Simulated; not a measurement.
# Mg3H6SeO3: energies, forces and stress near the listed structure, part 2 of 2

How do energy, forces, pressure and gap of Mg3H6SeO3 change under further strains and shifts? Each case is one self-consistent run.

DFT r2SCAN, scalar-relativistic, plane waves, PAW. Earlier steps stand in the parts before.

### Step 5. A change within the space group

What differs from the listed cell: strain xx, yy, zz, yz, xz, xy = +6.8, +3.2, +4.5, +1.5, +0.2, -1.8 %; atoms moved by 0.10 Å root mean square, at most 0.17 Å.

Input file input.yaml:

```yaml
crystal:
  lattice:
    - [4.4467631598, -0.0742916853, 0.0067840587]
    - [1.4283513336, 6.3403854154, 0.0942998778]
    - [0.912177727, 0.9716505179, 8.2501882333]
  atoms:
    - { symbol: Mg, position: [0.0885451103, 0.093166962, 0.6052408449] }
    - { symbol: Mg, position: [0.8830111653, 0.541893202, 0.8070648235] }
    - { symbol: Mg, position: [0.1392363113, 0.0080863064, 0.1040907024] }
    - { symbol: H, position: [0.8875375962, 0.2174729273, 0.3185467304] }
    - { symbol: H, position: [0.664013826, 0.5869934451, 0.2738247657] }
    - { symbol: H, position: [0.723530138, 0.238845011, 0.0463238649] }
    - { symbol: H, position: [0.6007186231, 0.9920595398, 0.258084272] }
    - { symbol: H, position: [0.9249414331, 0.376951384, 0.6329909318] }
    - { symbol: H, position: [0.6075146581, 0.4848296584, 0.231297338] }
    - { symbol: Se, position: [0.2934386838, 0.78154791, 0.826294155] }
    - { symbol: O, position: [0.9155918595, 0.2903064022, 0.990116765] }
    - { symbol: O, position: [0.6277128951, 0.97143953, 0.1474930222] }
    - { symbol: O, position: [0.0159416635, 0.0446771015, 0.3869037843] }
basis:
  ecutwfc: 500
kpoints:
  mp_grid: { grid: [6, 4, 4] }
hamiltonian:
  xc: r2scan
scf:
  occupations: { method: gaussian, width: 0.02 }
output:
  forces: true
  stress: true
  eigenvalues: true
  write_density: true
  write_potential: true
  elf: true
  volumetric_format: npy
```

Run with:

```
$ dft run input.yaml --threads 2 --pin off --max-ram 3584MiB --backend cpu --events-out ev --progress --plain --runs-dir out
```

The program printed:

```text
Warning: RAYON_NUM_THREADS=2 ignored (pool sized by the plan → 2); use --threads N
Engine: dft, aarch64-unknown-linux-gnu
Pseudopotentials: kind: paw
Pseudopotential: Mg, paw, valence charge 10, recommended cutoff 500 eV (meta_gga), Mg.paw
Pseudopotential: H, paw, valence charge 1, recommended cutoff 500 eV (meta_gga), H.paw
Pseudopotential: Se, paw, valence charge 16, recommended cutoff 500 eV (meta_gga), Se.paw
Pseudopotential: O, paw, valence charge 6, recommended cutoff 500 eV (meta_gga), O.paw
Functional definition: r2SCAN
  parameter k0 = 0.174
  parameter k1 = 0.065
  parameter a1 = 4.9479
  exchange = r2scan_x(k0 = k0, k1 = k1, a1 = a1)
  correlation = r2scan_c
Crystal: 13 atoms, lattice volume = 233.039 Å³
Basis set: ecut = 500 eV, 5911 PW (Γ), exchange–correlation on 144×192×256 points (64 copies of the dense FFT grid, shifted against one another)
Bands: 48, of which v1, the nominal top of the filled ones, is band 35 counted from 1 (34 counted from 0)
Symmetry: 1 space group operations
Space group: P1 (ITA 1), of the structure as read, at distance tolerance 6.2e-5 Å
k-points: 52 of 96 (time reversal used)
Non-local potential: Mg, projectors of the file, l = 0: 3, l = 1: 2, l = 2: 1
Non-local potential: H, projectors of the file, l = 0: 2, l = 1: 1
Non-local potential: Se, projectors of the file, l = 0: 2, l = 1: 2, l = 2: 3, l = 3: 1
Non-local potential: O, projectors of the file, l = 0: 2, l = 1: 2, l = 2: 1
PAW form: soft (Blöchl's): semilocal exchange-correlation on the pseudo side does not see the compensation charge
PAW frozen core: Mg, regenerated for the run's functional (the file was generated under x = pbe(κ = 0.804, μ = 0.2195149727645171), c = pbe(β = 0.06672455060314922))
PAW frozen core: Se, regenerated for the run's functional (the file was generated under x = pbe(κ = 0.804, μ = 0.2195149727645171), c = pbe(β = 0.06672455060314922))
PAW frozen core: O, regenerated for the run's functional (the file was generated under x = pbe(κ = 0.804, μ = 0.2195149727645171), c = pbe(β = 0.06672455060314922))
PAW one-centre angular grid: Mg, 302 points (default); XC on 224 Gauss nodes
PAW one-centre angular grid: H, 302 points (default); XC on 160 Gauss nodes
PAW one-centre angular grid: Se, 590 points (default); XC on 160 Gauss nodes
PAW one-centre angular grid: O, 302 points (default); XC on 160 Gauss nodes
Initial density: superposition of atomic densities (neutral atoms: chi_scale 0, normalization atom), corrected by the library's trained network
Initial wavefunctions: pseudopotential atomic-orbital guess
Functional: x = r2scan, c = r2scan; τ floored in thin density (d = 2e-4 eV/Å³)
SCF iter   1: F=—  HF=-13063.437570 eV  |F-HF|=—  |Δ(HF+E_count)|=         —  Δρ=6.25e-3  dr2=9.97e-2  dr2_τ=2.68e-1  ethr=1.77e-3  ⟨swp⟩=6.8  Hψ=11000  notcnv=0  defer=105
preconditioner: auto → Resta (q_TF=auto, 2.233 Å⁻¹)  ε∞=2.7  [insulator: Δε(μ)=3.657 eV  Ē_g=10.150 eV  σ=0.020 eV  W_gap=1.00  n_scr=48 (ndim 8)  ℏωp=13.3 eV  f_vac=0.273  D(μ)=0.00/eV (n_scr^D=0)  ε∞_Penn≈2.7]
SCF iter   2: F=—  HF=-13063.388517 eV  |F-HF|=—  |Δ(HF+E_count)|=   4.91e-2  Δρ=3.34e-3  dr2=1.77e-2  dr2_τ=2.18e-3  ethr=1.42e-4  ⟨swp⟩=3.2  Hψ=4612  notcnv=0  defer=357
SCF iter   3: F=—  HF=-13063.387011 eV  |F-HF|=—  |Δ(HF+E_count)|=   1.51e-3  Δρ=1.17e-3  dr2=4.86e-3  dr2_τ=3.80e-4  ethr=2.54e-5  ⟨swp⟩=2.0  Hψ=3291  notcnv=0  defer=357
SCF iter   4: F=—  HF=-13063.386853 eV  |F-HF|=—  |Δ(HF+E_count)|=   1.59e-4  Δρ=6.27e-4  dr2=8.21e-4  dr2_τ=1.04e-4  ethr=6.94e-6  ⟨swp⟩=2.0  Hψ=3290  notcnv=0  defer=357
SCF iter   5: F=—  HF=-13063.386852 eV  |F-HF|=—  |Δ(HF+E_count)|=   9.87e-7  Δρ=2.10e-4  dr2=1.09e-4  dr2_τ=1.05e-5  ethr=1.17e-6  ⟨swp⟩=2.0  Hψ=3224  notcnv=0  defer=357
SCF iter   6: F=—  HF=-13063.386887 eV  |F-HF|=—  |Δ(HF+E_count)|=   3.56e-5  Δρ=7.91e-5  dr2=1.40e-5  dr2_τ=1.16e-6  ethr=1.55e-7  ⟨swp⟩=2.0  Hψ=3065  notcnv=0  defer=357
SCF iter   7: F=—  HF=-13063.387002 eV  |F-HF|=—  |Δ(HF+E_count)|=   1.15e-4  Δρ=2.75e-5  dr2=2.12e-6  dr2_τ=1.80e-7  ethr=2.00e-8  ⟨swp⟩=2.0  Hψ=3328  notcnv=0  defer=357
SCF iter   8: F=—  HF=-13063.387003 eV  |F-HF|=—  |Δ(HF+E_count)|=   5.79e-7  Δρ=8.72e-6  dr2=2.47e-7  dr2_τ=1.24e-8  ethr=3.03e-9  ⟨swp⟩=2.0  Hψ=3808  notcnv=0  defer=357
SCF iter   9: F=-13063.387003 eV  HF=-13063.387003 eV  |F-HF|=1.85e-8  |Δ(HF+E_count)|=   3.92e-7  Δρ=4.24e-6  dr2=4.35e-8  dr2_τ=4.09e-9  ethr=1.43e-10  ⟨swp⟩=17.7  Hψ=20481  notcnv=0
SCF 1 converged in 9 iterations: F = -13063.387003 eV  dr2 = 4.35e-8
SCF converged after 9 iterations
Free energy (F): -13063.387003 eV
Harris-Foulkes:  -13063.387003 eV  (|F-HF|=1.85e-8)
Internal energy: -13063.387003 eV  (E = F + TS)
E sigma→0 (E₀):  -13063.387003 eV
Fermi energy:    1.093110 eV
--- Per-component energies (eV) ---
  E_band       = -1909.687948
  E_kinetic    = 942.215956
  E_local      = -11695.534593  (includes V_loc(G=0)·N_el)
  E_nonlocal   = -158.355128
  E_hartree    = 4807.552610
  E_xc         = -448.718583
  E_vxc        = -612.753384  (∫ρ·V_xc dr)
  E_paw        = -3297.507707  (= ΣΔE_a)
  E_vpaw       = -40.016950  (= ΣTr[D̂ρ^β])
  E_aug_tail   = 0.000374  (compensation charges beyond the density's cutoff)
  E_vtau       = 39.658535  (kinetic-family band-sum trace: ∫τ·v_τ [+ j·A + Jᵃ·Aᵃ] dr)
  E_ewald      = -3211.100714
  E_core_change = -1.939217  (= ΣΔE_core)
  E_smearing   = -0.000000  (= −TS)
  E_closure    = 0.000000  (closes the sum)
  Σ components = -13063.387003   (vs F -13063.387003, Δ=0.00e0)
--- Forces (eV/Å), atoms counted from 1 ---
  atom   1  Mg    -0.26538000    -0.18134457    -0.30633650
  atom   2  Mg    -0.22202007    -0.53675865     0.95652295
  atom   3  Mg     0.10292676     0.06274757     0.27758381
  atom   4  H      1.73964214    -4.37831603     2.67473744
  atom   5  H     -1.64435786    -2.46879343    -1.31550300
  atom   6  H      1.30195217     0.48787654    -1.15446732
  atom   7  H      0.09285468     0.09742954     1.10162210
  atom   8  H      0.21516994    -0.22033719     0.02239353
  atom   9  H      1.58621692     2.45285583     1.36542421
  atom  10  Se    -0.05495652     0.10191672    -0.32408190
  atom  11  O     -0.97393397    -0.26730084     0.59548398
  atom  12  O     -0.53314501     0.13018929    -1.26886376
  atom  13  O     -1.34506456     4.71984717    -2.62445239
  max |Σ_I F_I| component: 9.54e-5 eV/Å
--- Stress (GPa, compression-positive) ---
       -7.485633       1.029096      -1.090410
        1.029091      -8.591480       2.269628
       -1.090414       2.269623      -6.190381
  P = ⅓ Tr σ = -7.4225 GPa (-74.225 kbar)
--- Band table (eV; the first three rows and the last of 52) ---
  k-point 0: bands = ["-77.8874", "-77.5422", "-77.2093", "-46.5489", "-46.5438", "-46.5286", "-46.5175", "-46.5167", "-43.0981", "-42.9458", "-42.9107", "-42.6706", "-42.6409", "-42.6040", "-42.3503", "-42.3198", "-42.2453", "-19.0138", "-18.5102", "-18.0971", "-11.5445", "-5.5850", "-5.3081", "-4.7960", "-4.4505", "-3.3794", "-2.7743", "-2.4385", "-2.2231", "-1.7050", "-1.3622", "-1.3218", "-1.0991", "-0.8888", "-0.7115", "3.4108", "4.4402", "4.6718", "5.3500", "5.6102", "6.5680", "7.0301", "7.6956", "8.0172", "8.1524", "8.3670", "8.6769", "9.2653"]
  k-point 1: bands = ["-77.8874", "-77.5422", "-77.2093", "-46.5489", "-46.5438", "-46.5286", "-46.5175", "-46.5167", "-43.0981", "-42.9458", "-42.9107", "-42.6706", "-42.6409", "-42.6040", "-42.3503", "-42.3198", "-42.2453", "-19.0136", "-18.5105", "-18.0971", "-11.5445", "-5.5886", "-5.3051", "-4.7889", "-4.4636", "-3.3361", "-2.8625", "-2.3530", "-2.2196", "-1.7292", "-1.3805", "-1.3278", "-1.0992", "-0.8883", "-0.7113", "3.5286", "4.2419", "4.6760", "5.5037", "5.6558", "6.4574", "6.9532", "7.4929", "7.8162", "8.2123", "8.6722", "8.8975", "9.2719"]
  k-point 2: bands = ["-77.8874", "-77.5422", "-77.2093", "-46.5489", "-46.5438", "-46.5286", "-46.5175", "-46.5167", "-43.0981", "-42.9458", "-42.9107", "-42.6706", "-42.6409", "-42.6040", "-42.3503", "-42.3198", "-42.2453", "-19.0134", "-18.5107", "-18.0970", "-11.5445", "-5.5920", "-5.3023", "-4.7825", "-4.4756", "-3.2812", "-2.9453", "-2.2748", "-2.2273", "-1.7515", "-1.3892", "-1.3428", "-1.0984", "-0.8903", "-0.7111", "3.7501", "3.9632", "4.6948", "5.6341", "5.6754", "6.3410", "6.8772", "7.4229", "7.7674", "8.1696", "8.7250", "9.1943", "9.3534"]
  k-point 51: bands = ["-77.8874", "-77.5422", "-77.2093", "-46.5489", "-46.5438", "-46.5286", "-46.5175", "-46.5167", "-43.0982", "-42.9458", "-42.9107", "-42.6709", "-42.6409", "-42.6040", "-42.3503", "-42.3198", "-42.2459", "-18.9368", "-18.5105", "-18.1394", "-11.4080", "-5.7253", "-5.4054", "-4.6372", "-4.3974", "-3.4515", "-3.1643", "-2.3095", "-2.2640", "-1.8286", "-1.7526", "-1.3394", "-1.2595", "-0.9097", "-0.8288", "3.7342", "4.5290", "5.0267", "5.2964", "6.0415", "6.2044", "6.7990", "7.0937", "7.7184", "8.0466", "8.3094", "8.4520", "9.2435"]
```

Wall time 2.4 min (2 threads of Arm Neoverse N1, shared host); peak memory 1.2 GiB.

Density in a lattice plane of the grid's cell (edges 6.50 and 8.36 Å, at 0.916 of the third edge), which holds Mg and H and O.

Ten even steps from '0' (0.00 e/Å³) to '9' (21.74 e/Å³):
```
000002200000000000
000000000000000000
000000000330000000
000000000792000000
000000000120000000
000000000000000000
000000000000000000
000000000000000000
000000000000000000
000000000000000000
000000000000000000
110000000000000000
010000000000000000
000000000000000000
000000000000000000
000000000000000000
000000000000000000
000000000000000000
000001000000000000
000013200000000000
```
Columns run along the first of these edges and rows up along the second, over one cell in 18 and 20 even steps from the bottom left corner. Atoms in the plane (fractional): Mg at (0.54, 0.81), H at (0.22, 0.32), H at (0.38, 0.63), O at (0.29, 0.99).

ELF in the same plane.

Values, 12 rows by 10 columns:
```
0.04 0.15 0.75 0.85 0.75 0.06 0.02 0.33 0.39 0.24
0.20 0.03 0.09 0.22 0.05 0.37 0.41 0.14 0.52 0.42
0.28 0.04 0.29 0.70 0.33 0.33 0.37 0.06 0.44 0.45
0.01 0.06 0.23 1.00 1.00 0.79 0.04 0.06 0.18 0.20
0.04 0.10 0.04 0.98 1.00 0.99 0.43 0.02 0.02 0.04
0.74 0.59 0.11 0.16 0.89 0.88 0.15 0.00 0.02 0.37
0.87 0.76 0.55 0.14 0.01 0.01 0.00 0.00 0.09 0.64
0.82 0.75 0.97 0.83 0.03 0.29 0.25 0.00 0.02 0.35
0.10 0.27 0.70 0.39 0.05 0.73 0.58 0.01 0.06 0.05
0.08 0.03 0.06 0.07 0.02 0.06 0.06 0.01 0.30 0.43
0.06 0.06 0.62 0.77 0.59 0.07 0.00 0.01 0.08 0.30
0.03 0.27 0.77 0.32 0.86 0.38 0.02 0.07 0.04 0.03
```
Columns run along the first of these edges and rows up along the second, over one cell in 10 and 12 even steps from the bottom left corner. Atoms in the plane (fractional): Mg at (0.54, 0.81), H at (0.22, 0.32), H at (0.38, 0.63), O at (0.29, 0.99).

Both are smooth fields of the valence electrons: close to the nuclei they are not physical.

The highest ELF values outside the cores: 1.00 between the atoms, 1.1 Å from H; 1.00 beside H, off the lines to its neighbours, 1.0 Å from H; 1.00 at H.

### Step 6. A distortion that keeps the symmetry

Against the listed cell: strain xx, yy, zz, yz, xz, xy = -2.2, -2.6, -6.2, -4.0, -0.5, -1.9 %; atoms moved by 0.06 Å root mean square, at most 0.09 Å.

Input file input.yaml:

```yaml
crystal:
  lattice:
    - [4.0709346342, -0.0771218447, -0.0225580355]
    - [1.294124133, 5.9843700574, -0.2546576112]
    - [0.7787734224, 0.489993414, 7.3526494985]
  atoms:
    - { symbol: Mg, position: [0.0644179147, 0.0970073735, 0.6058335257] }
    - { symbol: Mg, position: [0.8658809428, 0.5504878044, 0.8202332517] }
    - { symbol: Mg, position: [0.1255638081, 0.000535902, 0.1142766898] }
    - { symbol: H, position: [0.8706080709, 0.2094207905, 0.3397258678] }
    - { symbol: H, position: [0.6815146141, 0.5702751832, 0.2794051029] }
    - { symbol: H, position: [0.7179234484, 0.2437109244, 0.0259671196] }
    - { symbol: H, position: [0.6103768714, 0.9791482658, 0.2600057253] }
    - { symbol: H, position: [0.9474619933, 0.3698957627, 0.6335277712] }
    - { symbol: H, position: [0.6177232597, 0.493671825, 0.2318455995] }
    - { symbol: Se, position: [0.2883438255, 0.7795671387, 0.8172351496] }
    - { symbol: O, position: [0.9308131166, 0.2954351604, 0.9858563165] }
    - { symbol: O, position: [0.6132097228, 0.979512078, 0.1409938394] }
    - { symbol: O, position: [0.0378893679, 0.0596013444, 0.3733647719] }
basis:
  ecutwfc: 500
kpoints:
  mp_grid: { grid: [6, 4, 4] }
hamiltonian:
  xc: r2scan
scf:
  occupations: { method: gaussian, width: 0.02 }
output:
  forces: true
  stress: true
  eigenvalues: true
```

Run with:

```
$ dft run input.yaml --threads 2 --pin off --max-ram 3584MiB --backend cpu --events-out ev --progress --plain --runs-dir out
```

The program printed (excerpt; [...] marks lines left out):

```text
Warning: RAYON_NUM_THREADS=2 ignored (pool sized by the plan → 2); use --threads N
[...]
Pseudopotentials: kind: paw
Pseudopotential: Mg, paw, valence charge 10, recommended cutoff 500 eV (meta_gga), Mg.paw
Pseudopotential: H, paw, valence charge 1, recommended cutoff 500 eV (meta_gga), H.paw
Pseudopotential: Se, paw, valence charge 16, recommended cutoff 500 eV (meta_gga), Se.paw
Pseudopotential: O, paw, valence charge 6, recommended cutoff 500 eV (meta_gga), O.paw
Functional definition: r2SCAN
[...]
Crystal: 13 atoms, lattice volume = 180.473 Å³
Basis set: ecut = 500 eV, 4575 PW (Γ), exchange–correlation on 120×180×240 points (64 copies of the dense FFT grid, shifted against one another)
Bands: 48, of which v1, the nominal top of the filled ones, is band 35 counted from 1 (34 counted from 0)
Symmetry: 1 space group operations
[...]
SCF converged after 8 iterations
Free energy (F): -13064.704130 eV
[...]
E sigma→0 (E₀):  -13064.704130 eV
Fermi energy:    2.902927 eV
[...]
--- Forces (eV/Å), atoms counted from 1 ---
  atom   1  Mg     0.61509713    -0.48153930     2.55889811
  atom   2  Mg    -0.25805838    -0.66427671     0.46195220
  atom   3  Mg     0.08655650     0.17544700    -0.90331534
  atom   4  H      1.74080096    -2.65393438     0.94422024
  atom   5  H      0.87910330     1.23077846     0.99852191
  atom   6  H      0.67937316     0.32612831    -0.39271492
  atom   7  H      0.33937174     0.30705084     5.42624266
  atom   8  H     -0.09247443     0.64094925    -0.47316427
[...]
--- Stress (GPa, compression-positive) ---
        1.389423       2.387082       1.050743
        2.387056       1.357447       4.481306
        1.050749       4.481307      10.958773
  P = ⅓ Tr σ = 4.5685 GPa (45.685 kbar)
--- Band table (eV; the first three rows and the last of 52) ---
[...]
```

Wall time 75 s (2 threads of Arm Neoverse N1, shared host); peak memory 0.97 GiB.

### Step 7. Summary of results

The summary covers parts 1 to 2.

| step | case | energy (meV/atom) | pressure (GPa) | largest force (eV/Å) | gap on the mesh (eV) |
| --- | --- | --- | --- | --- | --- |
|  | listed cell, run earlier | 0 | -1.9 | 0.69 | 3.95 |
| 2 | a change within the space group | +33.3 | -3.6 | 3.12 | 4.03 |
| 4 | a change within the space group | +180.0 | -6.8 | 5.13 | 3.13 |
| 5 | a change within the space group | +171.1 | -7.4 | 5.57 | 3.56 |
| 6 | a distortion that keeps the symmetry | +69.8 | 4.6 | 5.45 | 4.15 |

Energies are counted from the listed cell, with the smearing taken to zero. 

**Reading.** At the listed geometry the pressure is -1.9 GPa and the largest force 0.69 eV/Å: not this functional's equilibrium. The comparable points lie above the listed cell. The costliest is step 4, at 180 meV/atom. Among the distorted cells of the listed formula and level the largest force, 5.57 eV/Å, acts on O13 in step 5. The pressure is 4.6 GPa in the smallest cell and -7.4 GPa in the largest; between them shape and moved atoms count too. Among the distorted cells of the listed formula and level the gap runs from 3.13 eV to 4.15 eV.

The gaps are Kohn-Sham values of a semilocal functional, not quasiparticle or optical gaps. Such gaps usually fall short of the measured ones.
